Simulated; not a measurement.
# CHBGa+ (quintet): correlated methods under varied settings, part 2 of 2

Gaussian basis; the settings change from run to run.

## 7. BCCD(T) on UHF/STO-3G

Contents of in.yaml:

```yaml
crystal:
  periodic: [false, false, false]
  atoms:
    - {symbol: B, position_ang: [0.000000, -0.842273, 1.613915]}
    - {symbol: C, position_ang: [0.000000, 0.542660, 1.341522]}
    - {symbol: Ga, position_ang: [0.000000, 0.014935, -0.506930]}
    - {symbol: H, position_ang: [0.000000, 1.534624, 1.769961]}
basis:
  gaussian: {orbitals: STO-3G}
total_charge: 1
magnetization: {spin_polarized: true, initial_magnetization: 4}
correlation: {method: bccd_t, electrons: all}
scf: {omitted_lower_state_checks: [cluster_reference]}
```

Command:

```
dft run in.yaml --threads 1 --pin off --events-out ev --progress --plain --max-ram 2393MiB
```

The program printed:

```text
Functional definition: HF
  name "HF"
  cite "Fock, Z. Phys. 61, 126 (1930) doi:10.1007/BF01340294"
  parent pbe
  exchange = exact_x
  correlation = 0
these checks for a lower state are left out or cut short: cluster_reference
322 factors; integrals over basis functions are off by at most 1.5e-4 eV
mean field evaluation 1: about -53407.8512 eV, gradient 1.7e1 eV
mean field evaluation 2: about -53407.8859 eV, gradient 1.7e1 eV
mean field evaluation 4: about -53410.8908 eV, gradient 4.0e0 eV
mean field evaluation 8: about -53411.0625 eV, gradient 1.3e0 eV
mean field evaluation 16: about -53414.4717 eV, gradient 2.2e-2 eV
mean field evaluation 32: about -53407.8512 eV, gradient 1.7e1 eV
mean field evaluation 64: about -53414.5321 eV, gradient 8.6e-5 eV
mean field evaluation 96: about -53402.4916 eV, gradient 1.2e1 eV
mean field evaluation 128: about -53414.4713 eV, gradient 3.0e-3 eV
mean field evaluation 160: about -53414.4837 eV, gradient 1.8e-3 eV
mean field evaluation 192: about -53414.5179 eV, gradient 1.8e-1 eV
mean field evaluation 224: about -53414.5206 eV, gradient 2.8e-2 eV
mean field evaluation 256: about -53414.4378 eV, gradient 8.0e-1 eV
mean field evaluation 288: about -53410.8108 eV, gradient 8.0e0 eV
mean field evaluation 320: about -53411.4625 eV, gradient 3.4e0 eV
mean field evaluation 352: about -53414.3965 eV, gradient 4.5e-1 eV
mean field -53414.53206335 eV, -1962.9478476580 hartree, gradient 1.9e-6 eV, S^2 6.363149; 24 other end points of the search recorded, 0 dependent functions left out
reference -53414.53206335 eV, -1962.9478476580 hartree; 23, 19 occupied and 6, 10 virtual orbitals, 322 factors
second order -2.79026284 eV of doubles, -0.00000000 eV of singles
cycle   1  -3.22494362 eV  change   -4.3e-1 eV  update   1.0e-1
cycle   2  -3.61384010 eV  change   -3.9e-1 eV  update   6.6e-2
cycle   3  -3.81262808 eV  change   -2.0e-1 eV  update   4.5e-2
cycle   4  -3.77107056 eV  change    4.2e-2 eV  update   2.6e-2
cycle   5  -3.80876458 eV  change   -3.8e-2 eV  update   1.3e-2
cycle   6  -3.78578895 eV  change    2.3e-2 eV  update   7.0e-3
cycle   7  -3.78633992 eV  change   -5.5e-4 eV  update   3.3e-3
cycle   8  -3.78589675 eV  change    4.4e-4 eV  update   1.9e-3
cycle   9  -3.78580105 eV  change    9.6e-5 eV  update   1.3e-3
cycle  10  -3.78707494 eV  change   -1.3e-3 eV  update   1.1e-3
cycle  11  -3.78694113 eV  change    1.3e-4 eV  update   9.6e-4
cycle  12  -3.78698583 eV  change   -4.5e-5 eV  update   9.1e-4
cycle  13  -3.78748333 eV  change   -5.0e-4 eV  update   8.7e-4
cycle  14  -3.78761647 eV  change   -1.3e-4 eV  update   8.3e-4
cycle  15  -3.78784623 eV  change   -2.3e-4 eV  update   7.9e-4
cycle  16  -3.78805063 eV  change   -2.0e-4 eV  update   7.6e-4
cycle  17  -3.78839348 eV  change   -3.4e-4 eV  update   7.3e-4
cycle  18  -3.78862434 eV  change   -2.3e-4 eV  update   6.8e-4
cycle  19  -3.78863344 eV  change   -9.1e-6 eV  update   6.3e-4
cycle  20  -3.78875399 eV  change   -1.2e-4 eV  update   5.5e-4
cycle  21  -3.78873541 eV  change    1.9e-5 eV  update   4.2e-4
cycle  22  -3.78861133 eV  change    1.2e-4 eV  update   3.2e-4
cycle  23  -3.78845076 eV  change    1.6e-4 eV  update   2.7e-4
cycle  24  -3.78831689 eV  change    1.3e-4 eV  update   2.4e-4
cycle  25  -3.78829097 eV  change    2.6e-5 eV  update   2.2e-4
cycle  26  -3.78828517 eV  change    5.8e-6 eV  update   2.1e-4
cycle  27  -3.78826848 eV  change    1.7e-5 eV  update   2.0e-4
cycle  28  -3.78822900 eV  change    3.9e-5 eV  update   2.0e-4
cycle  29  -3.78816904 eV  change    6.0e-5 eV  update   2.0e-4
cycle  30  -3.78813901 eV  change    3.0e-5 eV  update   1.9e-4
cycle  31  -3.78813267 eV  change    6.3e-6 eV  update   1.9e-4
cycle  32  -3.78813094 eV  change    1.7e-6 eV  update   1.9e-4
cycle  33  -3.78811936 eV  change    1.2e-5 eV  update   1.9e-4
cycle  34  -3.78808385 eV  change    3.6e-5 eV  update   1.8e-4
cycle  35  -3.78803665 eV  change    4.7e-5 eV  update   1.8e-4
cycle  36  -3.78797903 eV  change    5.8e-5 eV  update   1.7e-4
cycle  37  -3.78789861 eV  change    8.0e-5 eV  update   1.6e-4
cycle  38  -3.78779820 eV  change    1.0e-4 eV  update   1.5e-4
cycle  39  -3.78769463 eV  change    1.0e-4 eV  update   1.4e-4
cycle  40  -3.78765165 eV  change    4.3e-5 eV  update   1.4e-4
cycle  41  -3.78764659 eV  change    5.1e-6 eV  update   1.3e-4
cycle  42  -3.78765151 eV  change   -4.9e-6 eV  update   1.3e-4
cycle  43  -3.78765286 eV  change   -1.3e-6 eV  update   1.2e-4
cycle  44  -3.78763147 eV  change    2.1e-5 eV  update   1.2e-4
cycle  45  -3.78755912 eV  change    7.2e-5 eV  update   1.1e-4
cycle  46  -3.78748071 eV  change    7.8e-5 eV  update   1.0e-4
cycle  47  -3.78739525 eV  change    8.5e-5 eV  update   9.3e-5
cycle  48  -3.78733435 eV  change    6.1e-5 eV  update   8.4e-5
cycle  49  -3.78729414 eV  change    4.0e-5 eV  update   7.8e-5
cycle  50  -3.78728144 eV  change    1.3e-5 eV  update   7.3e-5
cycle  51  -3.78728290 eV  change   -1.5e-6 eV  update   7.1e-5
cycle  52  -3.78728942 eV  change   -6.5e-6 eV  update   6.9e-5
cycle  53  -3.78729760 eV  change   -8.2e-6 eV  update   6.7e-5
cycle  54  -3.78730201 eV  change   -4.4e-6 eV  update   6.5e-5
cycle  55  -3.78729546 eV  change    6.5e-6 eV  update   6.2e-5
cycle  56  -3.78728760 eV  change    7.9e-6 eV  update   5.9e-5
cycle  57  -3.78728315 eV  change    4.5e-6 eV  update   5.6e-5
cycle  58  -3.78728726 eV  change   -4.1e-6 eV  update   5.3e-5
cycle  59  -3.78730012 eV  change   -1.3e-5 eV  update   5.2e-5
cycle  60  -3.78731759 eV  change   -1.7e-5 eV  update   5.1e-5
cycle  61  -3.78733860 eV  change   -2.1e-5 eV  update   4.9e-5
cycle  62  -3.78735630 eV  change   -1.8e-5 eV  update   4.8e-5
cycle  63  -3.78737594 eV  change   -2.0e-5 eV  update   4.7e-5
cycle  64  -3.78739716 eV  change   -2.1e-5 eV  update   4.6e-5
cycle  65  -3.78741732 eV  change   -2.0e-5 eV  update   4.4e-5
cycle  66  -3.78743365 eV  change   -1.6e-5 eV  update   4.3e-5
cycle  67  -3.78745557 eV  change   -2.2e-5 eV  update   4.2e-5
cycle  68  -3.78748102 eV  change   -2.5e-5 eV  update   4.0e-5
cycle  69  -3.78750278 eV  change   -2.2e-5 eV  update   3.8e-5
cycle  70  -3.78752781 eV  change   -2.5e-5 eV  update   3.7e-5
cycle  71  -3.78756003 eV  change   -3.2e-5 eV  update   3.6e-5
cycle  72  -3.78758209 eV  change   -2.2e-5 eV  update   3.5e-5
cycle  73  -3.78760154 eV  change   -1.9e-5 eV  update   3.4e-5
cycle  74  -3.78762381 eV  change   -2.2e-5 eV  update   3.2e-5
cycle  75  -3.78764871 eV  change   -2.5e-5 eV  update   3.1e-5
cycle  76  -3.78766647 eV  change   -1.8e-5 eV  update   2.9e-5
perturbative correction -0.18895541 eV, -0.0069439832 hartree
Total energy: -53418.50868524 eV, -1963.0939858167 hartree
Checks for a lower state left out: cluster_reference
```

Wall time 48 s (1 thread of Intel Xeon at 2.50GHz, shared host).

From the report: ⟨S²⟩ of the determinant 6.363 (pure quintet: 6.00); correlation -3.9766 eV; largest double amplitude 0.11.

## 8. The runs in one table

Where basis and cores are those of an earlier UCCSDT(Q)/cc-pVDZ run (-54044.6900 eV), and the state is the same kind, the miss against it is given.

```csv
level,correlated,functions,energy (eV),from UCCSDT(Q) (meV),time
MP2 on ROHF/cc-pVDZ,outside noble gas,60,-54043.6993,990.7,8.5 s
MP2 on ROHF/cc-pVDZ,outside noble gas,60,-54043.6993,990.7,12 s
BCCD on UHF/6-31G (beside a point charge),valence,49,-54041.7049,,26 s
BCCD(T) on ROHF/cc-pVDZ (beside a point charge),outside noble gas,60,-54040.0072,,32 s
BCCD on ROHF/cc-pVDZ,outside noble gas,60,-54044.4160,274.0,24 s
BCCD(T) on UHF/STO-3G,all,29,-53418.5087,,48 s
```

## 9. Results

What follows sums up all 2 parts.

| quantity | value |
| --- | --- |
| runs | 6 |
| quickest | MP2 on ROHF/cc-pVDZ, 8.5 s |
| slowest | BCCD(T) on UHF/STO-3G, 48 s |

Total energies in different bases, with other cores or another treatment of relativity can't be set against each other. BCCD(T) on UHF/STO-3G took 6 times as long as MP2 on ROHF/cc-pVDZ; the jobs differ in more than the method. Among the correlated runs with a miss given, it spans +274 to +991 meV.
